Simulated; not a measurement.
# ClF4HOW: a spread of methods and bases, part 2 of 2

Gaussian basis; the settings change from run to run. Earlier steps stand in the parts before.

## Step 6: r2SCAN0/def2-TZVPD

Set apart from the defaults: unrestricted orbitals.

in.yaml

```yaml
crystal:
  periodic: [false, false, false]
  atoms:
    - {symbol: O, position_ang: [-0.398659, -1.432869, 0.401801]}
    - {symbol: W, position_ang: [0.122902, 0.247923, -0.120257]}
    - {symbol: F, position_ang: [1.397573, 0.356102, 1.211373]}
    - {symbol: F, position_ang: [-1.123996, 0.301561, -1.481181]}
    - {symbol: F, position_ang: [0.469497, 2.024336, -0.479976]}
    - {symbol: F, position_ang: [-1.155915, 0.903174, 1.063848]}
    - {symbol: Cl, position_ang: [1.693950, -0.501730, -1.576004]}
    - {symbol: H, position_ang: [-1.005363, -1.898498, 0.980397]}
basis:
  gaussian: {orbitals: def2-TZVPD}
magnetization: {spin_polarized: true, initial_magnetization: 0}
hamiltonian: {xc: {name: r2SCAN0}}
output: {forces: true}
```

Launch:

```
dft run in.yaml --threads 4 --pin off --events-out ev --progress --plain --max-ram 11315MiB
```

The program printed:

```text
Functional definition: r2SCAN0
  name "r2SCAN0"
  cite "Bursch, Neugebauer, Ehlert & Grimme, J. Chem. Phys. 156, 134105 (2022) doi:10.1063/5.0086040"
  cite "Furness, Kaplan, Ning, Perdew & Sun, J. Phys. Chem. Lett. 11, 8208 (2020) doi:10.1021/acs.jpclett.0c02405"
  cite "Furness, Kaplan, Ning, Perdew & Sun, J. Phys. Chem. Lett. 11, 9248 (2020) doi:10.1021/acs.jpclett.0c03077"
  parent r2scan
  parameter a = 0.25
  parameter k0 = 0.174
  parameter k1 = 0.065
  parameter a1 = 4.9479
  exchange = (1 - a)*r2scan_x(k0 = k0, k1 = k1, a1 = a1) + a*exact_x
  correlation = r2scan_c
1747 factors; their error is unknown
mean field evaluation 1: about -27270.6696 eV, gradient 6.6e1 eV
mean field evaluation 2: about -27144.9913 eV, gradient 2.0e2 eV
mean field evaluation 4: about -27283.3128 eV, gradient 1.7e1 eV
mean field evaluation 8: about -27284.2069 eV, gradient 5.7e-2 eV
mean field evaluation 16: about -27284.2900 eV, gradient 4.6e-4 eV
mean field -27284.29004684 eV, -1002.6791652652 hartree, gradient 1.1e-5 eV, S^2 0.000000; 0 other end points of the search recorded, 0 dependent functions left out
the calculation of the forces begins
reference -27284.29007438 eV, -1002.6791662774 hartree; 38, 38 occupied and 260, 260 virtual orbitals, 1747 factors
Total energy: -27284.29007438 eV, -1002.6791662774 hartree
Atom 0 at    -0.398659    -1.432869     0.401801 Å, force    -0.044783     0.099435     0.042440 eV/Å
Atom 1 at     0.122902     0.247923    -0.120257 Å, force    -0.089826     0.018451     0.083044 eV/Å
Atom 2 at     1.397573     0.356102     1.211373 Å, force    -0.175927    -0.002094    -0.175040 eV/Å
Atom 3 at    -1.123996     0.301561    -1.481181 Å, force     0.165460     0.007879     0.186093 eV/Å
Atom 4 at     0.469497     2.024336    -0.479976 Å, force    -0.060192    -0.228410     0.058469 eV/Å
Atom 5 at    -1.155915     0.903174     1.063848 Å, force     0.161979    -0.069053    -0.149634 eV/Å
Atom 6 at     1.693950    -0.501730    -1.576004 Å, force    -0.076194     0.043078     0.069475 eV/Å
Atom 7 at    -1.005363    -1.898498     0.980397 Å, force     0.119483     0.130714    -0.114846 eV/Å
Dipole moment:    -0.176383    -0.607994     0.177645 e Å
```

It took 19 s on 4 threads of AMD EPYC 7R43, shared host; peak memory 1.6 GiB.

Largest force 0.249 eV/Å, dipole 3.16 D, ⟨S²⟩ 0.000.

## Step 7: HF/def2-mTZVPP

in.yaml: that of step 6 with these lines changed.

```diff
@@ -12,5 +12,3 @@
 basis:
-  gaussian: {orbitals: def2-TZVPD}
-magnetization: {spin_polarized: true, initial_magnetization: 0}
-hamiltonian: {xc: {name: r2SCAN0}}
-output: {forces: true}
+  gaussian: {orbitals: def2-mTZVPP}
+hamiltonian: {xc: {name: HF}}
```

Launched as before.

The program printed:

```text
Functional definition: HF
  name "HF"
  cite "Fock, Z. Phys. 61, 126 (1930) doi:10.1007/BF01340294"
  parent pbe
  exchange = exact_x
  correlation = 0
1864 factors; their error is unknown
mean field evaluation 1: about -27185.6767 eV, gradient 8.0e1 eV
mean field evaluation 2: about -27183.4803 eV, gradient 9.0e1 eV
mean field evaluation 4: about -27196.2846 eV, gradient 2.1e0 eV
mean field evaluation 8: about -27196.2954 eV, gradient 8.1e-2 eV
mean field -27196.79278210 eV, -999.4637000938 hartree, gradient 2.6e-5 eV, S^2 0.000000; 0 other end points of the search recorded, 0 dependent functions left out
reference -27196.79278210 eV, -999.4637000938 hartree; 38, 38 occupied and 150, 150 virtual orbitals, 1864 factors
Total energy: -27196.79278210 eV, -999.4637000938 hartree
```

Wall time 1.3 s (4 threads of AMD EPYC 7R43, shared host); peak memory 0.5 GiB.

## Step 8: revPBE/def2-TZVPD

Set apart from the defaults: multiplicity 3, restricted open-shell orbitals, D3(BJ) dispersion, high accuracy.

in.yaml: that of step 7 with these lines changed.

```diff
@@ -12,3 +12,6 @@
 basis:
-  gaussian: {orbitals: def2-mTZVPP}
-hamiltonian: {xc: {name: HF}}
+  gaussian: {orbitals: def2-TZVPD}
+magnetization: {spin_polarized: false, initial_magnetization: 2}
+hamiltonian: {xc: {name: revPBE}, dispersion: d3bj}
+accuracy: high
+output: {forces: true}
```

The command is unchanged.

The program printed:

```text
Functional definition: revPBE
  name "revPBE"
  cite "Zhang & Yang, Phys. Rev. Lett. 80, 890 (1998) doi:10.1103/PhysRevLett.80.890"
  cite "Perdew, Burke & Ernzerhof, Phys. Rev. Lett. 77, 3865 (1996) doi:10.1103/PhysRevLett.77.3865"
  parameter kappa = 1.245
  parameter beta = 0.06672455060314922
  exchange = pbe_x(kappa = kappa, mu = beta*pi^2/3)
  correlation = pbe_c(beta = beta)
4809 factors; integrals over basis functions are off by at most 6.3e-9 eV
mean field evaluation 1: about -27268.6923 eV, gradient 9.8e1 eV
mean field evaluation 2: about -27268.6856 eV, gradient 9.8e1 eV
mean field evaluation 4: about -27253.7253 eV, gradient 1.1e2 eV
mean field evaluation 8: about -27281.7499 eV, gradient 3.0e1 eV
mean field evaluation 16: about -27284.3882 eV, gradient 4.7e0 eV
mean field evaluation 32: about -27284.6600 eV, gradient 1.5e-8 eV
mean field evaluation 64: about -27158.0383 eV, gradient 8.4e2 eV
mean field evaluation 96: about -27284.4678 eV, gradient 4.6e0 eV
mean field evaluation 128: about -27284.2970 eV, gradient 3.7e-1 eV
mean field evaluation 160: about -27284.6512 eV, gradient 2.5e-1 eV
mean field evaluation 192: about -27284.4791 eV, gradient 2.0e-1 eV
mean field -27284.66004271 eV, -1002.6927623627 hartree, gradient 1.3e-8 eV, S^2 2.000000; 10 other end points of the search recorded, 0 dependent functions left out
the calculation of the forces begins
reference -27284.66005075 eV, -1002.6927626582 hartree; 39, 37 occupied and 259, 261 virtual orbitals, 4809 factors
Total energy: -27285.12116171 eV, -1002.7097081734 hartree
Atom 0 at    -0.398659    -1.432869     0.401801 Å, force    -0.336543    -3.749441     0.390162 eV/Å
Atom 1 at     0.122902     0.247923    -0.120257 Å, force    -0.255703     1.767302     0.203621 eV/Å
Atom 2 at     1.397573     0.356102     1.211373 Å, force     0.902702    -0.087114     0.789733 eV/Å
Atom 3 at    -1.123996     0.301561    -1.481181 Å, force    -0.725455    -0.120903    -0.950868 eV/Å
Atom 4 at     0.469497     2.024336    -0.479976 Å, force     0.930259     2.888600    -0.929877 eV/Å
Atom 5 at    -1.155915     0.903174     1.063848 Å, force    -1.592604     0.514231     1.481065 eV/Å
Atom 6 at     1.693950    -0.501730    -1.576004 Å, force     1.641745    -0.923563    -1.519082 eV/Å
Atom 7 at    -1.005363    -1.898498     0.980397 Å, force    -0.564401    -0.289112     0.535246 eV/Å
Dipole moment:    -0.010589    -0.707667     0.024413 e Å
```

Run time: 1.8 min. Hardware: 4 threads of AMD EPYC 7R43, shared host; peak memory 3 GiB.

Largest force 3.785 eV/Å, dipole 3.40 D.

## Step 9: wB97X/def2-mTZVPP

This run has charge +1, multiplicity 2, coordinates scaled by 0.96, a grid of angular degree 23.

in.yaml

```yaml
crystal:
  periodic: [false, false, false]
  atoms:
    - {symbol: O, position_ang: [-0.382713, -1.375554, 0.385729]}
    - {symbol: W, position_ang: [0.117986, 0.238006, -0.115447]}
    - {symbol: F, position_ang: [1.341670, 0.341858, 1.162918]}
    - {symbol: F, position_ang: [-1.079036, 0.289499, -1.421934]}
    - {symbol: F, position_ang: [0.450717, 1.943362, -0.460777]}
    - {symbol: F, position_ang: [-1.109679, 0.867047, 1.021294]}
    - {symbol: Cl, position_ang: [1.626192, -0.481661, -1.512964]}
    - {symbol: H, position_ang: [-0.965148, -1.822558, 0.941181]}
basis:
  gaussian: {orbitals: def2-mTZVPP, final_grid: {core_spheres: 8, valence_spheres: 7, degree: 23}}
total_charge: 1
magnetization: {spin_polarized: true, initial_magnetization: 1}
hamiltonian: {xc: {name: wB97X}}
```

Launched as before.

The program printed:

```text
Functional definition: wB97X
  name "wB97X"
  cite "Chai & Head-Gordon, J. Chem. Phys. 128, 084106 (2008) doi:10.1063/1.2834918"
  cite "Becke, J. Chem. Phys. 107, 8554 (1997) doi:10.1063/1.475007"
  parameter omega = 0.3/bohr
  parameter cx = 0.157706
  parameter cx1 = 0.726479
  parameter cx2 = 1.04760
  parameter cx3 = -5.70635
  parameter cx4 = 13.2794
  parameter css1 = -4.33879
  parameter css2 = 18.2308
  parameter css3 = -31.7430
  parameter css4 = 17.2901
  parameter cos1 = 2.37031
  parameter cos2 = -11.3995
  parameter cos3 = 6.58405
  parameter cos4 = -3.78132
  # The coefficients of nought are those of the uniform gas.
  exchange = spin_sum(e_x_unif_sr(omega)*poly(b97_u_x, 1 - cx, cx1, cx2, cx3, cx4)) + cx*exact_x_sr(omega)
      + exact_x_lr(omega)
  correlation = spin_sum(e_c_pw_same_spin*poly(b97_u_same, 1, css1, css2, css3, css4))
      + integral(e_c_pw_opposite_spin*poly(b97_u_opposite, 1, cos1, cos2, cos3, cos4))
1441 factors; their error is unknown
424 factors; integrals over basis functions are off by at most 4.3e-6 eV
mean field evaluation 1: about -27256.2122 eV, gradient 8.0e1 eV
mean field evaluation 2: about -27199.9880 eV, gradient 1.6e2 eV
mean field evaluation 4: about -27274.9941 eV, gradient 7.0e0 eV
mean field evaluation 8: about -27275.1543 eV, gradient 1.4e-1 eV
mean field evaluation 16: about -27275.2276 eV, gradient 2.7e-3 eV
mean field evaluation 32: about -27275.2276 eV, gradient 1.4e-5 eV
mean field -27275.22760482 eV, -1002.3461266638 hartree, gradient 1.9e-6 eV, S^2 0.755451; 4 other end points of the search recorded, 0 dependent functions left out
reference -27275.22758105 eV, -1002.3461257904 hartree; 38, 37 occupied and 150, 151 virtual orbitals, 1441 factors
Total energy: -27275.22758105 eV, -1002.3461257904 hartree
```

Run time: 23 s. Hardware: 4 threads of AMD EPYC 7R43, shared host; peak memory 1.3 GiB.

⟨S²⟩ 0.755.

## Step 10: All runs side by side

```
             level  charge  multiplicity  geometry  functions  energy (eV)     time
   B3LYP/def2-SVPD       0             1   relaxed        185   -27274.202    4.5 s
 BHLYP/def2-mTZVPP       0             3   relaxed        188   -27278.286     44 s
  wB97/def2-mTZVPP       0             1   relaxed        188   -27289.327    6.5 s
  B2PLYP/def2-SVPD       0             1   relaxed        185   -27256.060     15 s
r2SCAN0/def2-TZVPD       0             1   relaxed        298   -27284.290     19 s
    HF/def2-mTZVPP       0             1   relaxed        188   -27196.793    1.3 s
 revPBE/def2-TZVPD       0             3   relaxed        298   -27285.121  1.8 min
 wB97X/def2-mTZVPP       1             2    scaled        188   -27275.228     23 s
```

## Step 11: Results

What follows sums up all 2 parts.

| quantity | value |
| --- | --- |
| runs | 8 |
| quickest | HF/def2-mTZVPP, 1.3 s |
| slowest | revPBE/def2-TZVPD, 1.8 min |
| spread of total energies, same state and geometry | 92.5 eV |
| dipole, same state and geometry | 3.16 to 3.26 D |

What this shows: Run time spans a factor of 81, from HF/def2-mTZVPP to revPBE/def2-TZVPD. The jobs differ in tasks and options as well as level. The totals spread over 93 eV; they can't be compared across methods or bases. At the PBE0-D4/def2-TZVP geometry and in the same state, the sound runs without point charges leave forces up to 1.01 eV/Å (B2PLYP/def2-SVPD). At that geometry and state the dipole changes by 3 % between the lowest and highest value.
